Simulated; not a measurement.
# ScGa3: elastic constants

Aim: for ScGa3, relax the cell, tighten the relaxation for response calculations and compute the elastic constants.

Program: an electronic-structure code. Level of theory: DFT PBEsol, scalar-relativistic, plane waves, PAW. These are calculated values, not measurements.

**The experiment to reproduce.**

From “Type-I superconductivity in ScGa3 and LuGa3 single crystals”, 2012, arxiv:1205.6836, for a powder of ScGa3: lattice constant a 4.0919 Å.

The results are compared with them further down.

## (1) The structure to begin with

It takes space group Pm-3m (No. 221, cubic). Conventional cell: a = 4.095 Å, b = 4.095 Å, c = 4.095 Å, α = 90.00°, β = 90.00°, γ = 90.00°. Sc (site symmetry m-3m) is surrounded by 12 Ga at 2.90 Å. Ga (site symmetry 4/mmm) has 4 Sc at 2.90 Å and 8 Ga at 2.90 Å as nearest neighbours.

As a file:

```
CELL_PARAMETERS angstrom
4.09500 0.00000 0.00000
0.00000 4.09500 0.00000
0.00000 0.00000 4.09500
ATOMIC_POSITIONS crystal
Sc 0.00000 0.00000 0.00000
Ga 0.00000 0.50000 0.50000
Ga 0.50000 0.00000 0.50000
Ga 0.50000 0.50000 0.00000
```

Source of the structure: the Crystallography Open Database.

## (2) A first look at the start

Contents of input.yaml:

```yaml
crystal:
  lattice:
    - [4.095, 0.0, 0.0]
    - [0.0, 4.095, 0.0]
    - [0.0, 0.0, 4.095]
  atoms:
    - { symbol: Sc, position: [0.0, 0.0, 0.0] }
    - { symbol: Ga, position: [0.0, 0.5, 0.5] }
    - { symbol: Ga, position: [0.5, 0.0, 0.5] }
    - { symbol: Ga, position: [0.5, 0.5, 0.0] }
basis:
  ecutwfc: 420
kpoints:
  mp_grid: { grid: [4, 4, 4] }
hamiltonian:
  xc: pbesol
scf:
  occupations: { method: gaussian, width: 0.1 }
output:
  forces: true
  stress: true
  eigenvalues: true
```

Launch:

```
dft run input.yaml --threads 2 --pin off --max-ram 5120MiB --backend cpu --events-out ev --progress --plain --runs-dir out
```

What it wrote, cut to the lines that bear on the results:

```text
Warning: RAYON_NUM_THREADS=2 ignored (pool sized by the plan → 2); use --threads N
[...]
Pseudopotentials: kind: paw
Pseudopotential: Sc, paw, valence charge 11, recommended cutoff 420 eV (normal), Sc.paw
Pseudopotential: Ga, paw, valence charge 13, recommended cutoff 420 eV (normal), Ga.paw
Functional definition: PBEsol
[...]
Crystal: 4 atoms, lattice volume = 68.669 Å³
Basis set: ecut = 420 eV, 1357 PW (Γ), exchange–correlation on 60×60×60 points (8 copies of the dense FFT grid, shifted against one another)
Bands: 30, of which v1, the nominal top of the filled ones, is band 25 counted from 1 (24 counted from 0)
Symmetry: 48 space group operations
Space group: Pm-3m (ITA 221), of the structure as read, at distance tolerance 4.1e-5 Å
k-points: 10 of 64
[...]
SCF iter   1: F=—  HF=-13343.202920 eV  |F-HF|=—  |Δ(HF+E_count)|=         —  Δρ=5.61e-3  dr2=1.89e-2  ethr=1.77e-3  ⟨swp⟩=5.2  Hψ=1180  notcnv=0
[...]
SCF iter   6: F=-13343.197183 eV  HF=-13343.197183 eV  |F-HF|=3.78e-10  |Δ(HF+E_count)|=   6.17e-7  Δρ=7.85e-6  dr2=4.02e-8  ethr=2.00e-10  ⟨swp⟩=4.8  Hψ=1218  notcnv=0
[...]
SCF converged after 6 iterations
Free energy (F): -13343.197183 eV
[...]
E sigma→0 (E₀):  -13343.189500 eV
Entropy (-TS):   -0.015367 eV (-3.842 meV/atom)
Fermi energy:    11.783215 eV
[...]
--- Forces (eV/Å), atoms counted from 1 ---
  atom   1  Sc    -0.00000000     0.00000000     0.00000000
  atom   2  Ga     0.00000000     0.00000000    -0.00000000
  atom   3  Ga     0.00000000    -0.00000000    -0.00000000
  atom   4  Ga     0.00000000     0.00000000     0.00000000
[...]
--- Stress (GPa, compression-positive) ---
       -1.478037       0.000000       0.000000
        0.000000      -1.478037       0.000000
        0.000000       0.000000      -1.478037
  P = ⅓ Tr σ = -1.4780 GPa (-14.780 kbar)
--- Band table (eV; the first three rows and the last of 10) ---
[...]
```

It took 3.3 s on 2 threads of AMD EPYC (Zen 3), shared host; peak memory 0.35 GiB.

From the probe: pressure -1.5 GPa, largest force 0.00 eV/Å, gap on this mesh none (metal). By this gap the next run takes a mesh of 10×10×10.

## (3) The relaxation

input.yaml: that of step 2 with these lines changed.

```diff
@@ -13,3 +13,3 @@
 kpoints:
-  mp_grid: { grid: [4, 4, 4] }
+  mp_grid: { grid: [10, 10, 10] }
 hamiltonian:
@@ -22 +22,6 @@
   eigenvalues: true
+relax:
+  adjacent_minimum: "off"
+  f_tol: 0.005
+  max_steps: 80
+  cell: { stress_tol: 0.05 }
```

Launch:

```
dft run input.yaml --threads 2 --pin off --max-ram 5120MiB --backend cpu --events-out ev --progress --plain --runs-dir out
```

What it wrote:

```text
Warning: RAYON_NUM_THREADS=2 ignored (pool sized by the plan → 2); use --threads N
Engine: dft, x86_64-unknown-linux-gnu
Pseudopotentials: kind: paw
Pseudopotential: Sc, paw, valence charge 11, recommended cutoff 420 eV (normal), Sc.paw
Pseudopotential: Ga, paw, valence charge 13, recommended cutoff 420 eV (normal), Ga.paw
Functional definition: PBEsol
  exchange = pbesol_x
  correlation = pbesol_c
Crystal: 4 atoms, lattice volume = 68.669 Å³
Basis set: ecut = 420 eV, 1357 PW (Γ), exchange–correlation on 60×60×60 points (8 copies of the dense FFT grid, shifted against one another)
Bands: 30, of which v1, the nominal top of the filled ones, is band 25 counted from 1 (24 counted from 0)
Symmetry: 48 space group operations
Space group: Pm-3m (ITA 221), of the structure as read, at distance tolerance 4.1e-5 Å
k-points: 56 of 1000
Non-local potential: Sc, projectors of the file, l = 0: 3, l = 1: 2, l = 2: 3, l = 3: 1
Non-local potential: Ga, projectors of the file, l = 0: 2, l = 1: 2, l = 2: 3, l = 3: 1
PAW form: soft (Blöchl's): semilocal exchange-correlation on the pseudo side does not see the compensation charge
PAW frozen core: Sc, regenerated for the run's functional, and the local potential with it (the file was generated under x = pbe(κ = 0.804, μ = 0.2195149727645171), c = pbe(β = 0.06672455060314922))
PAW frozen core: Ga, regenerated for the run's functional, and the local potential with it (the file was generated under x = pbe(κ = 0.804, μ = 0.2195149727645171), c = pbe(β = 0.06672455060314922))
PAW one-centre angular grid: Sc, 590 points (default); XC on 64 Gauss nodes
PAW one-centre angular grid: Ga, 590 points (default); XC on 64 Gauss nodes
Initial density: superposition of atomic densities (neutral atoms: chi_scale 0, normalization atom), corrected by the library's trained network
Initial wavefunctions: pseudopotential atomic-orbital guess
Functional: x = pbesol(κ = 0.804, μ = 0.12345679012345678), c = pbesol(β = 0.046)
SCF iter   1: F=—  HF=-13343.177276 eV  |F-HF|=—  |Δ(HF+E_count)|=         —  Δρ=3.33e-3  dr2=1.16e-2  ethr=1.77e-3  ⟨swp⟩=5.5  Hψ=6903  notcnv=0
preconditioner: auto → Kerker (q_TF=auto, 2.588 Å⁻¹)  [metal: Δε(μ)=0.096 eV  Ē_g=15.844 eV  σ=0.100 eV  W_gap=0.49  n_scr=18 (ndim 8)  ℏωp=31.0 eV  f_vac=0.000  D(μ)=1.64/eV (n_scr^D=6)]
SCF iter   2: F=—  HF=-13343.174572 eV  |F-HF|=—  |Δ(HF+E_count)|=   2.70e-3  Δρ=1.84e-3  dr2=5.06e-3  ethr=2.31e-5  ⟨swp⟩=2.2  Hψ=3132  notcnv=0
preconditioner: auto → Resta (q_TF=auto, 2.588 Å⁻¹)  ε∞=4.8  [insulator: Δε(μ)=0.098 eV  Ē_g=15.879 eV  σ=0.100 eV  W_gap=0.50  n_scr=18 (ndim 8)  ℏωp=31.0 eV  f_vac=0.000  D(μ)=1.66/eV (n_scr^D=6)  ε∞_Penn≈4.8]
SCF iter   3: F=—  HF=-13343.173219 eV  |F-HF|=—  |Δ(HF+E_count)|=   1.35e-3  Δρ=9.82e-4  dr2=9.81e-4  ethr=1.01e-5  ⟨swp⟩=2.8  Hψ=2962  notcnv=0
SCF iter   4: F=—  HF=-13343.172833 eV  |F-HF|=—  |Δ(HF+E_count)|=   3.86e-4  Δρ=1.57e-4  dr2=1.76e-5  ethr=1.96e-6  ⟨swp⟩=2.0  Hψ=2802  notcnv=0
SCF iter   5: F=—  HF=-13343.172823 eV  |F-HF|=—  |Δ(HF+E_count)|=   1.03e-5  Δρ=8.13e-5  dr2=5.15e-6  ethr=3.52e-8  ⟨swp⟩=2.8  Hψ=2937  notcnv=0
SCF iter   6: F=—  HF=-13343.172822 eV  |F-HF|=—  |Δ(HF+E_count)|=   5.89e-7  Δρ=1.98e-5  dr2=1.42e-7  ethr=1.03e-8  ⟨swp⟩=2.0  Hψ=3000  notcnv=0
SCF iter   7: F=-13343.172822 eV  HF=-13343.172822 eV  |F-HF|=4.87e-10  |Δ(HF+E_count)|=   1.53e-8  Δρ=2.89e-6  dr2=4.55e-9  ethr=2.00e-10  ⟨swp⟩=5.6  Hψ=5511  notcnv=0
SCF 1 converged in 7 iterations: F = -13343.172822 eV  dr2 = 4.55e-9
relax step   1: F+E_penalty+E_count = -13343.17282233 eV  Δ(F+E_penalty+E_count) = +0.000e0 eV  max|allowed force component| = 1.137e-28 eV/Å  Δτ_max = 0.0000 Å  P = -2.685 GPa  Ω = 68.669 Å³  (7 SCF iters, dr2 threshold 1.00e-7 eV, accepted)
Crystal: 4 atoms, lattice volume = 65.125 Å³
Basis set: ecut = 420 eV, 1309 PW (Γ), exchange–correlation on 60×60×60 points (8 copies of the dense FFT grid, shifted against one another)
Initial density: handed on by an earlier stage of this run
Initial wavefunctions: those handed on with the density
iter 1 solved again at ethr=8.47e-5 eV; its pass at ethr=3.10e-3 eV (dr2=4.24e-2 eV) is discarded
SCF iter   1: F=—  HF=-13343.197557 eV  |F-HF|=—  |Δ(HF+E_count)|=         —  Δρ=5.01e-3  dr2=4.25e-2  ethr=8.47e-5  ⟨swp⟩=1.0  Hψ=8320  notcnv=0
preconditioner: auto → Kerker (q_TF=auto, 2.611 Å⁻¹)  [metal: Δε(μ)=0.043 eV  Ē_g=15.949 eV  σ=0.100 eV  W_gap=0.24  n_scr=18 (ndim 8)  ℏωp=31.9 eV  f_vac=0.000  D(μ)=1.47/eV (n_scr^D=6)]
SCF iter   2: F=—  HF=-13343.189856 eV  |F-HF|=—  |Δ(HF+E_count)|=   7.70e-3  Δρ=1.99e-3  dr2=6.74e-3  ethr=8.47e-5  ⟨swp⟩=2.0  Hψ=2100  notcnv=0
SCF iter   3: F=—  HF=-13343.188046 eV  |F-HF|=—  |Δ(HF+E_count)|=   1.81e-3  Δρ=1.09e-3  dr2=1.56e-3  ethr=1.35e-5  ⟨swp⟩=2.9  Hψ=2786  notcnv=0
SCF iter   4: F=—  HF=-13343.187580 eV  |F-HF|=—  |Δ(HF+E_count)|=   4.65e-4  Δρ=4.01e-4  dr2=1.23e-4  ethr=3.13e-6  ⟨swp⟩=2.0  Hψ=2856  notcnv=0
SCF iter   5: F=—  HF=-13343.187546 eV  |F-HF|=—  |Δ(HF+E_count)|=   3.46e-5  Δρ=1.44e-4  dr2=1.48e-5  ethr=2.46e-7  ⟨swp⟩=2.0  Hψ=2861  notcnv=0
SCF iter   6: F=—  HF=-13343.187544 eV  |F-HF|=—  |Δ(HF+E_count)|=   2.22e-6  Δρ=3.51e-5  dr2=1.11e-6  ethr=2.96e-8  ⟨swp⟩=2.4  Hψ=2758  notcnv=0
SCF iter   7: F=-13343.187543 eV  HF=-13343.187543 eV  |F-HF|=2.67e-8  |Δ(HF+E_count)|=   6.79e-8  Δρ=1.16e-5  dr2=8.11e-8  ethr=8.00e-10  ⟨swp⟩=5.1  Hψ=6756  notcnv=0
SCF 2 converged in 7 iterations: F = -13343.187543 eV  dr2 = 8.11e-8
relax step   2: F+E_penalty+E_count = -13343.18754347 eV  Δ(F+E_penalty+E_count) = -1.472e-2 eV  max|allowed force component| = 6.574e-30 eV/Å  Δτ_max = 0.0000 Å  P = +1.665 GPa  Ω = 65.125 Å³  energy of the carried Pulay correction = +9.779e-4 eV  (7 SCF iters, dr2 threshold 4.00e-7 eV, accepted)
Crystal: 4 atoms, lattice volume = 66.438 Å³
iter 1 solved again at ethr=1.28e-5 eV; its pass at ethr=3.10e-3 eV (dr2=6.41e-3 eV) is discarded
SCF iter   1: F=—  HF=-13343.194967 eV  |F-HF|=—  |Δ(HF+E_count)|=         —  Δρ=1.91e-3  dr2=6.37e-3  ethr=1.28e-5  ⟨swp⟩=1.0  Hψ=7717  notcnv=0
preconditioner: auto → Kerker (q_TF=auto, 2.602 Å⁻¹)  [metal: Δε(μ)=0.070 eV  Ē_g=16.049 eV  σ=0.100 eV  W_gap=0.37  n_scr=18 (ndim 8)  ℏωp=31.6 eV  f_vac=0.000  D(μ)=1.52/eV (n_scr^D=6)]
SCF iter   2: F=—  HF=-13343.193801 eV  |F-HF|=—  |Δ(HF+E_count)|=   1.17e-3  Δρ=7.81e-4  dr2=1.09e-3  ethr=1.27e-5  ⟨swp⟩=2.0  Hψ=1857  notcnv=0
SCF iter   3: F=—  HF=-13343.193513 eV  |F-HF|=—  |Δ(HF+E_count)|=   2.88e-4  Δρ=4.18e-4  dr2=2.27e-4  ethr=2.18e-6  ⟨swp⟩=2.8  Hψ=2701  notcnv=0
SCF iter   4: F=—  HF=-13343.193452 eV  |F-HF|=—  |Δ(HF+E_count)|=   6.11e-5  Δρ=1.56e-4  dr2=1.92e-5  ethr=4.53e-7  ⟨swp⟩=2.0  Hψ=2859  notcnv=0
SCF iter   5: F=—  HF=-13343.193444 eV  |F-HF|=—  |Δ(HF+E_count)|=   7.61e-6  Δρ=5.56e-5  dr2=2.28e-6  ethr=3.83e-8  ⟨swp⟩=2.0  Hψ=2861  notcnv=0
SCF iter   6: F=-13343.193444 eV  HF=-13343.193444 eV  |F-HF|=5.85e-8  |Δ(HF+E_count)|=   3.51e-7  Δρ=1.20e-5  dr2=1.22e-7  ethr=8.00e-10  ⟨swp⟩=5.1  Hψ=6515  notcnv=0
SCF 3 converged in 6 iterations: F = -13343.193444 eV  dr2 = 1.22e-7
relax step   3: F+E_penalty+E_count = -13343.19344360 eV  Δ(F+E_penalty+E_count) = -5.900e-3 eV  max|allowed force component| = 9.171e-30 eV/Å  Δτ_max = 0.0000 Å  P = -0.103 GPa  Ω = 66.438 Å³  energy of the carried Pulay correction = +6.098e-4 eV  (6 SCF iters, dr2 threshold 4.00e-7 eV, accepted)
Crystal: 4 atoms, lattice volume = 66.360 Å³
iter 1 solved again at ethr=3.93e-8 eV; its pass at ethr=3.10e-3 eV (dr2=1.96e-5 eV) is discarded
SCF iter   1: F=—  HF=-13343.193493 eV  |F-HF|=—  |Δ(HF+E_count)|=         —  Δρ=1.11e-4  dr2=2.04e-5  ethr=3.93e-8  ⟨swp⟩=2.4  Hψ=7203  notcnv=0
preconditioner: auto → Kerker (q_TF=auto, 2.603 Å⁻¹)  [metal: Δε(μ)=0.080 eV  Ē_g=16.002 eV  σ=0.100 eV  W_gap=0.38  n_scr=18 (ndim 8)  ℏωp=31.6 eV  f_vac=0.000  D(μ)=1.46/eV (n_scr^D=6)]
SCF iter   2: F=—  HF=-13343.193492 eV  |F-HF|=—  |Δ(HF+E_count)|=   2.36e-7  Δρ=4.61e-5  dr2=3.29e-6  ethr=3.93e-8  ⟨swp⟩=2.7  Hψ=2682  notcnv=0
SCF iter   3: F=—  HF=-13343.193491 eV  |F-HF|=—  |Δ(HF+E_count)|=   9.13e-7  Δρ=2.51e-5  dr2=7.80e-7  ethr=6.59e-9  ⟨swp⟩=2.9  Hψ=2872  notcnv=0
SCF iter   4: F=—  HF=-13343.193491 eV  |F-HF|=—  |Δ(HF+E_count)|=   2.31e-7  Δρ=9.29e-6  dr2=5.56e-8  ethr=1.56e-9  ⟨swp⟩=2.0  Hψ=2859  notcnv=0
SCF iter   5: F=-13343.193491 eV  HF=-13343.193491 eV  |F-HF|=1.76e-9  |Δ(HF+E_count)|=   1.69e-8  Δρ=3.25e-6  dr2=5.86e-9  ethr=5.30e-11  ⟨swp⟩=4.0  Hψ=5754  notcnv=0
SCF 4 converged in 5 iterations: F = -13343.193491 eV  dr2 = 5.86e-9
relax step   4: F+E_penalty+E_count = -13343.19349118 eV  Δ(F+E_penalty+E_count) = -4.759e-5 eV  max|allowed force component| = 5.456e-30 eV/Å  Δτ_max = 0.0000 Å  P = -0.003 GPa  Ω = 66.360 Å³  energy of the carried Pulay correction = +6.314e-4 eV  (5 SCF iters, dr2 threshold 2.65e-8 eV, accepted)
Initial wavefunctions: pseudopotential atomic-orbital guess (no wavefunctions were taken with the density)
iter 1 solved again at ethr=3.38e-9 eV; its pass at ethr=3.10e-3 eV (dr2=1.69e-6 eV) is discarded
SCF iter   1: F=—  HF=-13343.192840 eV  |F-HF|=—  |Δ(HF+E_count)|=         —  Δρ=4.25e-5  dr2=3.38e-7  ethr=3.38e-9  ⟨swp⟩=3.0  Hψ=10927  notcnv=0
preconditioner: auto → Kerker (q_TF=auto, 2.603 Å⁻¹)  [metal: Δε(μ)=0.078 eV  Ē_g=16.005 eV  σ=0.100 eV  W_gap=0.38  n_scr=18 (ndim 8)  ℏωp=31.6 eV  f_vac=0.000  D(μ)=1.46/eV (n_scr^D=6)]
SCF iter   2: F=—  HF=-13343.192844 eV  |F-HF|=—  |Δ(HF+E_count)|=   3.56e-6  Δρ=4.18e-5  dr2=5.26e-7  ethr=6.76e-10  ⟨swp⟩=2.0  Hψ=2599  notcnv=0
SCF iter   3: F=—  HF=-13343.192844 eV  |F-HF|=—  |Δ(HF+E_count)|=   1.20e-8  Δρ=1.31e-5  dr2=5.51e-8  ethr=6.76e-10  ⟨swp⟩=2.0  Hψ=2773  notcnv=0
SCF iter   4: F=—  HF=-13343.192844 eV  |F-HF|=—  |Δ(HF+E_count)|=   5.69e-8  Δρ=2.22e-6  dr2=3.75e-9  ethr=1.10e-10  ⟨swp⟩=2.0  Hψ=2853  notcnv=0
SCF iter   5: F=—  HF=-13343.192844 eV  |F-HF|=—  |Δ(HF+E_count)|=   4.40e-9  Δρ=1.00e-6  dr2=5.71e-10  ethr=7.51e-12  ⟨swp⟩=2.0  Hψ=2862  notcnv=0
SCF iter   6: F=-13343.192844 eV  HF=-13343.192844 eV  |F-HF|=1.09e-11  |Δ(HF+E_count)|=  4.51e-10  Δρ=2.01e-7  dr2=2.83e-11  ethr=1.00e-12  ⟨swp⟩=2.7  Hψ=6354  notcnv=0
SCF 5 converged in 6 iterations: F = -13343.192844 eV  dr2 = 2.83e-11
relax step   5: F+E_penalty+E_count = -13343.19284362 eV  Δ(F+E_penalty+E_count) = +6.476e-4 eV  max|allowed force component| = 1.841e-30 eV/Å  Δτ_max = 0.0000 Å  P = -0.003 GPa  Ω = 66.360 Å³  stress off target by 3.05e-3 GPa  SCF on the basis re-selected at this cell (its energy is not comparable with the rows above)  (6 SCF iters)
basis re-selected at this cell: Δ(F+E_penalty+E_count) = +6.476e-4 eV, ΔP = +0.000 GPa vs the last step (what re-selecting the basis moved, of the pressure what is left beyond the Pulay correction that the steps carried, after the strain that the cell walked since its last selection, with what the two solves' SCF thresholds leave and, on support functions, any second-order correction that the steps lacked; it is no measure of the basis error at this ecutwfc). This SCF's stress stands 3.05e-3 GPa from its target on what of the cell is left free (relax.cell.stress_tol is 5.00e-2 GPa) and its largest allowed force component is 1.84e-30 eV/Å (relax.f_tol is 5.00e-3 eV/Å): within both
SCF converged after 6 iterations
Free energy (F): -13343.192844 eV
Harris-Foulkes:  -13343.192844 eV  (|F-HF|=1.09e-11)
Internal energy: -13343.185521 eV  (E = F + TS)
E sigma→0 (E₀):  -13343.189182 eV
Entropy (-TS):   -0.007323 eV (-1.831 meV/atom)
Fermi energy:    12.299659 eV
--- Per-component energies (eV) ---
  E_band       = -149.737305
  E_kinetic    = 613.923046
  E_local      = -5768.259005  (includes V_loc(G=0)·N_el)
  E_nonlocal   = 1356.079648
  E_hartree    = 2648.065967
  E_xc         = -313.709457
  E_vxc        = -308.944986  (∫ρ·V_xc dr)
  E_paw        = -6774.011731  (= ΣΔE_a)
  E_vpaw       = -1338.667945  (= ΣTr[D̂ρ^β])
  E_aug_tail   = -0.000332  (compensation charges beyond the density's cutoff)
  E_ewald      = -5107.991615
  E_core_change = 2.717959  (= ΣΔE_core)
  E_smearing   = -0.007323  (= −TS)
  E_closure    = -0.000000  (closes the sum)
  Σ components = -13343.192844   (vs F -13343.192844, Δ=0.00e0)
--- Forces (eV/Å), atoms counted from 1 ---
  atom   1  Sc     0.00000000     0.00000000     0.00000000
  atom   2  Ga     0.00000000     0.00000000     0.00000000
  atom   3  Ga     0.00000000     0.00000000     0.00000000
  atom   4  Ga     0.00000000     0.00000000     0.00000000
  max |Σ_I F_I| component: 8.68e-30 eV/Å
--- Stress (GPa, compression-positive) ---
       -0.003047       0.000000      -0.000000
        0.000000      -0.003047      -0.000000
       -0.000000      -0.000000      -0.003047
  P = ⅓ Tr σ = -0.0030 GPa (-0.030 kbar)
--- Band table (eV; the first three rows and the last of 56) ---
  k-point 0: bands = ["-36.7258", "-15.5118", "-15.5118", "-15.5118", "-2.9114", "-2.8809", "-2.8809", "-2.8809", "-2.7416", "-2.7416", "-2.5897", "-2.5897", "-2.5897", "-2.5200", "-2.5200", "-2.3965", "-2.3834", "-2.3834", "-2.3834", "1.0666", "9.0693", "9.0693", "10.2165", "10.2165", "10.2165", "14.0435", "14.0435", "14.0435", "15.3380", "15.9687"]
  k-point 1: bands = ["-36.7257", "-15.5156", "-15.5117", "-15.5117", "-2.9019", "-2.8781", "-2.8706", "-2.8706", "-2.7382", "-2.7329", "-2.5923", "-2.5887", "-2.5887", "-2.5263", "-2.5198", "-2.4023", "-2.3965", "-2.3965", "-2.3833", "1.1622", "8.2282", "9.1475", "10.2481", "10.2481", "10.8952", "13.9558", "13.9558", "14.0537", "15.2415", "15.6027"]
  k-point 2: bands = ["-36.7253", "-15.5255", "-15.5114", "-15.5114", "-2.8753", "-2.8704", "-2.8403", "-2.8403", "-2.7290", "-2.7084", "-2.5994", "-2.5866", "-2.5866", "-2.5450", "-2.5195", "-2.4338", "-2.4338", "-2.4191", "-2.3833", "1.4467", "6.9652", "9.3828", "10.3284", "10.3284", "11.7710", "13.7902", "13.7902", "14.0805", "14.0896", "15.7965"]
  k-point 55: bands = ["-36.7215", "-15.5382", "-15.5382", "-15.5382", "-2.8013", "-2.8013", "-2.8013", "-2.7900", "-2.7078", "-2.7078", "-2.7078", "-2.5842", "-2.5842", "-2.5842", "-2.5433", "-2.5433", "-2.4049", "-2.4049", "-2.4049", "6.5296", "6.5296", "6.5296", "7.5463", "9.1011", "9.1011", "9.1011", "14.6924", "14.8802", "14.8802", "16.1032"]
--- Relaxed structure (4 steps of the walk, 4 accepted, 1 SCFs on fresh bases) ---
  F+E_penalty+E_count = -13343.19284362 eV   max|allowed force component| = 1.841e-30 eV/Å   (the final SCF, on the basis selected at the relaxed cell)
  cell:  # Å, volume = 66.3599 Å³
    - [4.048572297336692, -4.092601131822876e-34, -6.4197664812907865e-34]
    - [-4.092601131822876e-34, 4.048572297336692, 0.0]
    - [-6.4197664812907865e-34, 0.0, 4.048572297336692]
  atoms:
    - { symbol: Sc, position: [-1.9596356780500584e-33, -6.270834169759618e-35, -1.8812502509277146e-34] }
    - { symbol: Ga, position: [1.6147397987130146e-33, 0.5, 0.5] }
    - { symbol: Ga, position: [0.5, 1.2541668339518342e-34, 0.5] }
    - { symbol: Ga, position: [0.5, 0.5, 1.8812502509275555e-34] }
```

It took 43 s on 2 threads of AMD EPYC (Zen 3), shared host; peak memory 0.45 GiB.

Relaxation path:

```
step  energy from step 1 (eV/cell)  largest force component (eV/Å)  pressure (GPa)  volume (Å³)
   1                        0.0000                          0.0000           -2.69        68.67
   2                       -0.0147                          0.0000            1.67        65.13
   3                       -0.0206                          0.0000           -0.10        66.44
   4                       -0.0207                          0.0000            0.00        66.36
   5                       -0.0200                          0.0000            0.00        66.36
```

Step 1 is the start. Step 5 repeats the geometry before it on a plane-wave basis chosen anew for that cell, so its energy need not be comparable with the rows above.

|  | before | after | change |
| --- | --- | --- | --- |
| a (Å) | 4.095 | 4.049 | -1.1 % |
| b (Å) | 4.095 | 4.049 | -1.1 % |
| c (Å) | 4.095 | 4.049 | -1.1 % |
| volume (Å³/atom) | 17.17 | 16.59 | -3.4 % |
| shortest distance (Å) | 2.896 | 2.863 | -1.1 % |
| space group (0.01 Å) | Pm-3m | Pm-3m | same |

Forces and stress were held to the start's 48 operations: a distortion of lower symmetry was not tested.

(Continued in part 2 of 2.)
